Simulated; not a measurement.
# LiMgBN2: an internal coordinate against the cell

A grid of calculations on LiMgBN2 (I-4m2, No. 119; 5 atoms in the cell), to see where the energy is lowest and how it rises around there.

Method: DFT PBE, scalar-relativistic, plane waves, PAW.

## (1) The structure to begin with

Symmetry: I-4m2, No. 119, tetragonal system. The conventional cell has a = 3.809 Å, b = 3.809 Å, c = 8.890 Å, α = 90.00°, β = 90.00°, γ = 90.00°. Li (site symmetry -4m2) is surrounded by 4 N at 2.10 Å. Around Mg (site symmetry -4m2) lie 4 N at 2.10 Å. Around B (site symmetry -4m2) lie 2 N at 1.34 Å. N (site symmetry 2mm) is surrounded by 1 B at 1.34 Å.

Coordinates:

```xyz
5
Lattice="-1.9043 1.9043 4.4452 1.9043 -1.9043 4.4452 1.9043 1.9043 -4.4452" Properties=species:S:1:pos:R:3 pbc="T T T"
Li    1.9043    0.0000    2.2226
Mg    0.0000    1.9043    2.2226
B     0.0000    0.0000    4.4452
N     0.0000    0.0000    5.7899
N     0.0000    0.0000    3.1004
```

It goes back to a database entry, which need not be the stable form.

It is the result of an earlier relaxation at this level (volume 12.90 Å³/atom; gap on the mesh: 2.62 eV).

## (2) Setting up the map

Atoms count from 1 in the order of the input.

The energy is mapped over a free internal coordinate and the cell.

- shift of N4 along [0 0 1], its symmetry partners moved as symmetry demands (measured in the relaxed cell): 5 values from −0.161 to 0.161 Å
- volume per atom at fixed shape: 5 values from 11.1 to 14.7 Å³

Nothing else is relaxed (all other coordinates fixed). Energies count from the relaxed crystal. Points are written as (first, second).

Below, 8 of the grid's runs; all are launched alike.

## (3) Grid point (0.161 Å, 12.9 Å³)

Contents of input.yaml:

```yaml
crystal:
  lattice:
    - [-1.9043053933, 1.9043053933, 4.4451660786]
    - [1.9043053933, -1.9043053933, 4.4451660786]
    - [1.9043053933, 1.9043053933, -4.4451660786]
  atoms:
    - { symbol: Li, position: [0.25, 0.75, 0.5] }
    - { symbol: Mg, position: [0.75, 0.25, 0.5] }
    - { symbol: B, position: [0.5, 0.5, 0.0] }
    - { symbol: "N", position: [0.6693659637, 0.6693659637, 0.0] }
    - { symbol: "N", position: [0.3306340363, 0.3306340363, 0.0] }
basis:
  ecutwfc: 520.0
kpoints:
  mp_grid: { grid: [8, 8, 8] }
hamiltonian:
  xc: pbe
scf:
  occupations: { method: gaussian, width: 0.05 }
output:
  forces: true
  stress: true
  eigenvalues: true
```

Started as:

```bash
dft run input.yaml --threads 1 --pin off --max-ram 2048MiB --backend cpu --events-out ev --progress --plain --runs-dir out
```

The log of the run (excerpt; [...] marks lines left out):

```text
Warning: RAYON_NUM_THREADS=1 ignored (pool sized by the plan → 1); use --threads N
[...]
Pseudopotentials: kind: paw
Pseudopotential: Li, paw, valence charge 3, recommended cutoff 420 eV (normal), Li.paw
Pseudopotential: Mg, paw, valence charge 10, recommended cutoff 420 eV (normal), Mg.paw
Pseudopotential: B, paw, valence charge 3, recommended cutoff 420 eV (normal), B.paw
Pseudopotential: N, paw, valence charge 5, recommended cutoff 420 eV (normal), N.paw
Functional definition: PBE
[...]
Crystal: 5 atoms, lattice volume = 64.479 Å³
Basis set: ecut = 520 eV, 1713 PW (Γ), exchange–correlation on 80×80×80 points (8 copies of the dense FFT grid, shifted against one another)
Bands: 18, of which v1, the nominal top of the filled ones, is band 13 counted from 1 (12 counted from 0)
Symmetry: 8 space group operations
Space group: I-4m2 (ITA 119), of the structure as read, at distance tolerance 4.0e-5 Å
k-points: 59 of 512 (time reversal used)
[...]
SCF iter   1: F=—  HF=-3055.916564 eV  |F-HF|=—  |Δ(HF+E_count)|=         —  Δρ=2.63e-3  dr2=7.81e-3  ethr=1.77e-3  ⟨swp⟩=6.0  Hψ=5593  notcnv=0
[...]
SCF iter   6: F=-3055.917260 eV  HF=-3055.917260 eV  |F-HF|=5.80e-8  |Δ(HF+E_count)|=   2.26e-6  Δρ=9.57e-6  dr2=6.18e-8  ethr=3.85e-10  ⟨swp⟩=7.3  Hψ=5146  notcnv=0
[...]
SCF converged after 6 iterations
Free energy (F): -3055.917260 eV
[...]
E sigma→0 (E₀):  -3055.917260 eV
Fermi energy:    4.371235 eV
[...]
--- Forces (eV/Å), atoms counted from 1 ---
  atom   1  Li     0.00000000     0.00000000    -0.00000000
  atom   2  Mg    -0.00000000     0.00000000    -0.00000000
  atom   3  B     -0.00000000     0.00000000    -0.00000000
  atom   4  N      0.00000000     0.00000000    -6.21025086
  atom   5  N     -0.00000000     0.00000000     6.21025086
[...]
--- Stress (GPa, compression-positive) ---
        6.720696       0.000000      -0.000000
        0.000000       6.720696       0.000000
       -0.000000       0.000000     -36.562529
  P = ⅓ Tr σ = -7.7070 GPa (-77.070 kbar)
--- Band table (eV; the first three rows and the last of 59) ---
  k-point 0: bands = ["-69.8938", "-39.9766", "-36.7242", "-36.6200", "-36.6200", "-10.8059", "-9.5689", "-1.6742", "0.6362", "1.3663", "1.3663", "1.7860", "1.7860", "5.4888", "9.3346", "9.3346", "9.8965"]
[...]
```

It took 17 s on 1 thread of Intel Xeon at 2.50GHz (Skylake/Cascade Lake), shared host; peak memory 0.44 GiB.

That is 230 meV/atom from the zero.

## (4) Point (0.161 Å, 14.7 Å³)

input.yaml, as its differences from that of step 3:

```diff
@@ -2,5 +2,5 @@
   lattice:
-    - [-1.9043053933, 1.9043053933, 4.4451660786]
-    - [1.9043053933, -1.9043053933, 4.4451660786]
-    - [1.9043053933, 1.9043053933, -4.4451660786]
+    - [-1.9893070976, 1.9893070976, 4.6435831466]
+    - [1.9893070976, -1.9893070976, 4.6435831466]
+    - [1.9893070976, 1.9893070976, -4.6435831466]
   atoms:
```

Started as:

```bash
dft run input.yaml --threads 1 --pin off --max-ram 2048MiB --backend cpu --events-out ev --progress --plain --runs-dir out
```

The log of the run (excerpt; [...] marks lines left out):

```text
[...]
SCF converged after 7 iterations
Free energy (F): -3055.222926 eV
[...]
E sigma→0 (E₀):  -3055.222926 eV
Fermi energy:    3.332995 eV
[...]
--- Forces (eV/Å), atoms counted from 1 ---
  atom   1  Li     0.00000000     0.00000000     0.00000000
  atom   2  Mg    -0.00000000     0.00000000    -0.00000000
  atom   3  B     -0.00000000     0.00000000    -0.00000000
  atom   4  N      0.00000000     0.00000000    -6.29896088
  atom   5  N     -0.00000000     0.00000000     6.29896088
[...]
--- Stress (GPa, compression-positive) ---
       -2.285725       0.000000      -0.000000
        0.000000      -2.285725       0.000000
       -0.000000      -0.000000     -43.207359
  P = ⅓ Tr σ = -15.9263 GPa (-159.263 kbar)
--- Band table (eV; the first three rows and the last of 59) ---
  k-point 0: bands = ["-71.2905", "-41.1787", "-38.1186", "-38.0128", "-38.0128", "-11.2241", "-10.1576", "-2.4375", "-0.1235", "0.6573", "0.6573", "1.0996", "1.0996", "4.3000", "7.8292", "7.8292", "8.6198"]
[...]
```

It took 19 s on 1 thread of Intel Xeon at 2.50GHz (Skylake/Cascade Lake), shared host; peak memory 0.42 GiB.

That is 369 meV/atom from the zero.

## (5) Point (0.000 Å, 14.7 Å³)

input.yaml, as its differences from that of step 4:

```diff
@@ -9,4 +9,4 @@
     - { symbol: B, position: [0.5, 0.5, 0.0] }
-    - { symbol: "N", position: [0.6693659637, 0.6693659637, 0.0] }
-    - { symbol: "N", position: [0.3306340363, 0.3306340363, 0.0] }
+    - { symbol: "N", position: [0.6512564041, 0.6512564041, 0.0] }
+    - { symbol: "N", position: [0.3487435959, 0.3487435959, 0.0] }
 basis:
```

Started as:

```bash
dft run input.yaml --threads 1 --pin off --max-ram 2048MiB --backend cpu --events-out ev --progress --plain --runs-dir out
```

The log of the run (excerpt; [...] marks lines left out):

```text
[...]
SCF converged after 7 iterations
Free energy (F): -3056.729427 eV
[...]
E sigma→0 (E₀):  -3056.729427 eV
Fermi energy:    3.438622 eV
[...]
--- Forces (eV/Å), atoms counted from 1 ---
  atom   1  Li     0.00000000     0.00000000     0.00000000
  atom   2  Mg    -0.00000000     0.00000000     0.00000000
  atom   3  B     -0.00000000     0.00000000     0.00000000
  atom   4  N      0.00000000     0.00000000    -1.90017299
  atom   5  N     -0.00000000     0.00000000     1.90017299
[...]
--- Stress (GPa, compression-positive) ---
       -6.523048       0.000000      -0.000000
        0.000000      -6.523048       0.000000
       -0.000000       0.000000     -19.580290
  P = ⅓ Tr σ = -10.8755 GPa (-108.755 kbar)
--- Band table (eV; the first three rows and the last of 59) ---
  k-point 0: bands = ["-71.6979", "-41.5744", "-38.5066", "-38.4273", "-38.4273", "-11.6185", "-10.6983", "-2.3613", "-0.1354", "0.4170", "0.4170", "1.1097", "1.1097", "4.5698", "8.0511", "9.4093", "9.4093"]
[...]
```

It took 20 s on 1 thread of Intel Xeon at 2.50GHz (Skylake/Cascade Lake), shared host; peak memory 0.42 GiB.

That is 68 meV/atom from the zero.

## (6) Grid point (0.000 Å, 11.1 Å³)

input.yaml, as its differences from that of step 5:

```diff
@@ -2,5 +2,5 @@
   lattice:
-    - [-1.9893070976, 1.9893070976, 4.6435831466]
-    - [1.9893070976, -1.9893070976, 4.6435831466]
-    - [1.9893070976, 1.9893070976, -4.6435831466]
+    - [-1.8109093942, 1.8109093942, 4.2271544464]
+    - [1.8109093942, -1.8109093942, 4.2271544464]
+    - [1.8109093942, 1.8109093942, -4.2271544464]
   atoms:
```

Started as:

```bash
dft run input.yaml --threads 1 --pin off --max-ram 2048MiB --backend cpu --events-out ev --progress --plain --runs-dir out
```

The log of the run (excerpt; [...] marks lines left out):

```text
Warning: RAYON_NUM_THREADS=1 ignored (pool sized by the plan → 1); use --threads N
[...]
[... 6 set-up lines as earlier in the session ...]
[...]
Crystal: 5 atoms, lattice volume = 55.450 Å³
Basis set: ecut = 520 eV, 1475 PW (Γ), exchange–correlation on 80×80×80 points (8 copies of the dense FFT grid, shifted against one another)
Bands: 18, of which v1, the nominal top of the filled ones, is band 13 counted from 1 (12 counted from 0)
[... 1 set-up line as earlier in the session ...]
Space group: I-4m2 (ITA 119), of the structure as read, at distance tolerance 3.8e-5 Å
[...]
SCF converged after 6 iterations
Free energy (F): -3056.540666 eV
[...]
E sigma→0 (E₀):  -3056.540666 eV
Fermi energy:    5.805700 eV
[...]
--- Forces (eV/Å), atoms counted from 1 ---
  atom   1  Li     0.00000000    -0.00000000    -0.00000000
  atom   2  Mg    -0.00000000     0.00000000     0.00000000
  atom   3  B     -0.00000000     0.00000000     0.00000000
  atom   4  N      0.00000000     0.00000000     2.95214793
  atom   5  N     -0.00000000     0.00000000    -2.95214793
[...]
--- Stress (GPa, compression-positive) ---
       13.092622       0.000000      -0.000000
        0.000000      13.092622       0.000000
       -0.000000       0.000000      37.159543
  P = ⅓ Tr σ = 21.1149 GPa (211.149 kbar)
--- Band table (eV; the first three rows and the last of 59) ---
  k-point 0: bands = ["-68.6107", "-38.9036", "-35.4268", "-35.3463", "-35.3463", "-10.5645", "-9.4079", "-0.6092", "1.6971", "1.9024", "1.9024", "2.7442", "2.7442", "7.3165", "10.7689", "13.0671", "13.0671"]
[...]
```

It took 16 s on 1 thread of Intel Xeon at 2.50GHz (Skylake/Cascade Lake), shared host; peak memory 0.43 GiB.

Energy on the map's scale: 106 meV/atom.

## (7) Point (0.161 Å, 11.1 Å³)

input.yaml, as its differences from that of step 6:

```diff
@@ -9,4 +9,4 @@
     - { symbol: B, position: [0.5, 0.5, 0.0] }
-    - { symbol: "N", position: [0.6512564041, 0.6512564041, 0.0] }
-    - { symbol: "N", position: [0.3487435959, 0.3487435959, 0.0] }
+    - { symbol: "N", position: [0.6693659637, 0.6693659637, 0.0] }
+    - { symbol: "N", position: [0.3306340363, 0.3306340363, 0.0] }
 basis:
```

Started as:

```bash
dft run input.yaml --threads 1 --pin off --max-ram 2048MiB --backend cpu --events-out ev --progress --plain --runs-dir out
```

The log of the run (excerpt; [...] marks lines left out):

```text
[...]
SCF converged after 6 iterations
Free energy (F): -3055.926403 eV
[...]
E sigma→0 (E₀):  -3055.926403 eV
Fermi energy:    5.712091 eV
[...]
--- Forces (eV/Å), atoms counted from 1 ---
  atom   1  Li     0.00000000     0.00000000     0.00000000
  atom   2  Mg    -0.00000000     0.00000000     0.00000000
  atom   3  B     -0.00000000     0.00000000     0.00000000
  atom   4  N      0.00000000     0.00000000    -5.78148658
  atom   5  N     -0.00000000     0.00000000     5.78148658
[...]
--- Stress (GPa, compression-positive) ---
       24.031062       0.000000      -0.000000
        0.000000      24.031062      -0.000000
       -0.000000       0.000000     -19.682724
  P = ⅓ Tr σ = 9.4598 GPa (94.598 kbar)
--- Band table (eV; the first three rows and the last of 59) ---
  k-point 0: bands = ["-68.1919", "-38.5122", "-35.0217", "-34.9277", "-34.9277", "-10.2133", "-8.7732", "-0.6562", "1.6589", "2.3226", "2.3226", "2.7001", "2.7001", "6.9928", "11.2897", "11.2897", "11.5326"]
[...]
```

Run time: 15 s. Hardware: 1 thread of Intel Xeon at 2.50GHz (Skylake/Cascade Lake), shared host; peak memory 0.43 GiB.

Energy on the map's scale: 229 meV/atom.

## (8) Grid point (0.161 Å, 12.0 Å³)

input.yaml, as its differences from that of step 7:

```diff
@@ -2,5 +2,5 @@
   lattice:
-    - [-1.8109093942, 1.8109093942, 4.2271544464]
-    - [1.8109093942, -1.8109093942, 4.2271544464]
-    - [1.8109093942, 1.8109093942, -4.2271544464]
+    - [-1.8587835378, 1.8587835378, 4.3389057021]
+    - [1.8587835378, -1.8587835378, 4.3389057021]
+    - [1.8587835378, 1.8587835378, -4.3389057021]
   atoms:
```

Started as:

```bash
dft run input.yaml --threads 1 --pin off --max-ram 2048MiB --backend cpu --events-out ev --progress --plain --runs-dir out
```

The log of the run (excerpt; [...] marks lines left out):

```text
[...]
SCF converged after 6 iterations
Free energy (F): -3056.041410 eV
[...]
E sigma→0 (E₀):  -3056.041410 eV
Fermi energy:    4.995497 eV
[...]
--- Forces (eV/Å), atoms counted from 1 ---
  atom   1  Li     0.00000000     0.00000000    -0.00000000
  atom   2  Mg     0.00000000     0.00000000     0.00000000
  atom   3  B      0.00000000     0.00000000     0.00000000
  atom   4  N      0.00000000     0.00000000    -6.05131259
  atom   5  N     -0.00000000    -0.00000000     6.05131259
[...]
--- Stress (GPa, compression-positive) ---
       13.941688      -0.000000       0.000000
       -0.000000      13.941688      -0.000000
        0.000000      -0.000000     -29.915577
  P = ⅓ Tr σ = -0.6774 GPa (-6.774 kbar)
--- Band table (eV; the first three rows and the last of 59) ---
  k-point 0: bands = ["-69.0870", "-39.2829", "-35.9176", "-35.8170", "-35.8170", "-10.5374", "-9.2033", "-1.2046", "1.1075", "1.8064", "1.8064", "2.2082", "2.2082", "6.1928", "10.2442", "10.2442", "10.6604"]
[...]
```

Wall time 14 s (1 thread of Intel Xeon at 2.50GHz (Skylake/Cascade Lake), shared host); peak memory 0.43 GiB.

Energy on the map's scale: 206 meV/atom.

## (9) The run at (0.000 Å, 13.8 Å³)

Contents of input.yaml:

```yaml
crystal:
  lattice:
    - [-1.9477598584, 1.9477598584, 4.5466006042]
    - [1.9477598584, -1.9477598584, 4.5466006042]
    - [1.9477598584, 1.9477598584, -4.5466006042]
  atoms:
    - { symbol: Li, position: [0.25, 0.75, 0.5] }
    - { symbol: Mg, position: [0.75, 0.25, 0.5] }
    - { symbol: B, position: [0.5, 0.5, 0.0] }
    - { symbol: "N", position: [0.6512564041, 0.6512564041, 0.0] }
    - { symbol: "N", position: [0.3487435959, 0.3487435959, 0.0] }
basis:
  ecutwfc: 520.0
kpoints:
  mp_grid: { grid: [8, 8, 8] }
hamiltonian:
  xc: pbe
scf:
  occupations: { method: gaussian, width: 0.05 }
output:
  forces: true
  stress: true
  eigenvalues: true
```

Started as:

```bash
dft run input.yaml --threads 1 --pin off --max-ram 2048MiB --backend cpu --events-out ev --progress --plain --runs-dir out
```

The log of the run (excerpt; [...] marks lines left out):

```text
Warning: RAYON_NUM_THREADS=1 ignored (pool sized by the plan → 1); use --threads N
[...]
[... 6 set-up lines as earlier in the session ...]
[...]
Crystal: 5 atoms, lattice volume = 68.995 Å³
Basis set: ecut = 520 eV, 1865 PW (Γ), exchange–correlation on 80×80×80 points (8 copies of the dense FFT grid, shifted against one another)
Bands: 18, of which v1, the nominal top of the filled ones, is band 13 counted from 1 (12 counted from 0)
[... 1 set-up line as earlier in the session ...]
Space group: I-4m2 (ITA 119), of the structure as read, at distance tolerance 4.1e-5 Å
[...]
SCF converged after 6 iterations
Free energy (F): -3056.975129 eV
[...]
E sigma→0 (E₀):  -3056.975129 eV
Fermi energy:    3.924714 eV
[...]
--- Forces (eV/Å), atoms counted from 1 ---
  atom   1  Li     0.00000000     0.00000000     0.00000000
  atom   2  Mg    -0.00000000     0.00000000    -0.00000000
  atom   3  B     -0.00000000     0.00000000     0.00000000
  atom   4  N      0.00000000     0.00000000    -1.05575792
  atom   5  N     -0.00000000     0.00000000     1.05575792
[...]
--- Stress (GPa, compression-positive) ---
       -3.821878       0.000000      -0.000000
        0.000000      -3.821878       0.000000
       -0.000000       0.000000     -11.347976
  P = ⅓ Tr σ = -6.3306 GPa (-63.306 kbar)
--- Band table (eV; the first three rows and the last of 59) ---
  k-point 0: bands = ["-71.0370", "-41.0017", "-37.8478", "-37.7669", "-37.7669", "-11.4211", "-10.4489", "-2.0146", "0.2282", "0.7126", "0.7126", "1.4343", "1.4343", "5.1435", "8.6125", "10.1622", "10.1622"]
[...]
```

Run time: 16 s. Hardware: 1 thread of Intel Xeon at 2.50GHz (Skylake/Cascade Lake), shared host; peak memory 0.45 GiB.

On the map this point reads 19 meV/atom.

## (10) The run at (0.000 Å, 12.0 Å³)

input.yaml, as its differences from that of step 9:

```diff
@@ -2,5 +2,5 @@
   lattice:
-    - [-1.9477598584, 1.9477598584, 4.5466006042]
-    - [1.9477598584, -1.9477598584, 4.5466006042]
-    - [1.9477598584, 1.9477598584, -4.5466006042]
+    - [-1.8587835378, 1.8587835378, 4.3389057021]
+    - [1.8587835378, -1.8587835378, 4.3389057021]
+    - [1.8587835378, 1.8587835378, -4.3389057021]
   atoms:
```

Started as:

```bash
dft run input.yaml --threads 1 --pin off --max-ram 2048MiB --backend cpu --events-out ev --progress --plain --runs-dir out
```

The log of the run (excerpt; [...] marks lines left out):

```text
[...]
SCF converged after 6 iterations
Free energy (F): -3056.952300 eV
[...]
E sigma→0 (E₀):  -3056.952300 eV
Fermi energy:    5.093005 eV
[...]
--- Forces (eV/Å), atoms counted from 1 ---
  atom   1  Li     0.00000000     0.00000000    -0.00000000
  atom   2  Mg    -0.00000000     0.00000000     0.00000000
  atom   3  B      0.00000000     0.00000000     0.00000000
  atom   4  N     -0.00000000     0.00000000     1.30790488
  atom   5  N      0.00000000    -0.00000000    -1.30790488
[...]
--- Stress (GPa, compression-positive) ---
        5.404573      -0.000000      -0.000000
       -0.000000       5.404573      -0.000000
       -0.000000      -0.000000      15.583539
  P = ⅓ Tr σ = 8.7976 GPa (87.976 kbar)
--- Band table (eV; the first three rows and the last of 59) ---
  k-point 0: bands = ["-69.5057", "-39.6770", "-36.3203", "-36.2384", "-36.2384", "-10.9056", "-9.8159", "-1.1532", "1.1308", "1.4443", "1.4443", "2.2387", "2.2387", "6.5006", "9.9552", "11.9696", "11.9696"]
[...]
```

Wall time 14 s (1 thread of Intel Xeon at 2.50GHz (Skylake/Cascade Lake), shared host); peak memory 0.43 GiB.

Energy on the map's scale: 23 meV/atom.

## (11) All points together

25 points were computed. Energies in meV/atom, from the relaxed crystal:

```tsv
volume per atom at fixed shape (Å³) ↓, shift of N4 along [0 0 1], its symmetry partners moved alike (measured in the relaxed cell) (Å) →	−0.161	−0.081	0.000	0.081	0.161
14.7	264	73	68	182	369
13.8	311	61	19	111	288
12.9	405	87	0	66	230
12.0	559	163	23	57	206
11.1	796	307	106	101	229
```

The largest force on an atom (eV/Å) at each point:

```
volume per atom at fixed shape (Å³) ↓, shift of N4 along [0 0 1], its symmetry partners moved alike (measured in the relaxed cell) (Å) →  −0.161  −0.081  0.000  0.081  0.161
                                                                                                                                    14.7     9.3     2.5    1.9    4.7    6.3
                                                                                                                                    13.8    11.7     4.0    1.1    4.3    6.3
                                                                                                                                    12.9    14.5     5.8    0.0    3.8    6.2
                                                                                                                                    12.0    17.9     8.0    1.3    3.2    6.1
                                                                                                                                    11.1    21.9    10.7    3.0    2.3    5.8
```

## (12) Results

| quantity | value |
| --- | --- |
| lowest point | (0.000 Å, 12.9 Å³), 0 meV/atom |
| highest computed point | (−0.161 Å, 11.1 Å³), 796 meV/atom above the lowest |
| largest force on an atom (eV/Å) | 0.0 at (0.000 Å, 12.9 Å³) to 21.9 at (−0.161 Å, 11.1 Å³); 0.0 at the lowest point |
| time for all points | 7.2 min on 1 thread, shared host |

**Reading.** The lowest computed point is at (0.000 Å, 12.9 Å³), which is the relaxed crystal itself. No other kind of well shows on this grid. The highest computed point, (−0.161 Å, 11.1 Å³), lies 796 meV/atom above the lowest. Round the minimum the valley is somewhat tilted: raising the first coordinate shifts the best value of volume per atom at fixed shape downwards (coupling k₁₂/√(k₁₁k₂₂) about 0.5).
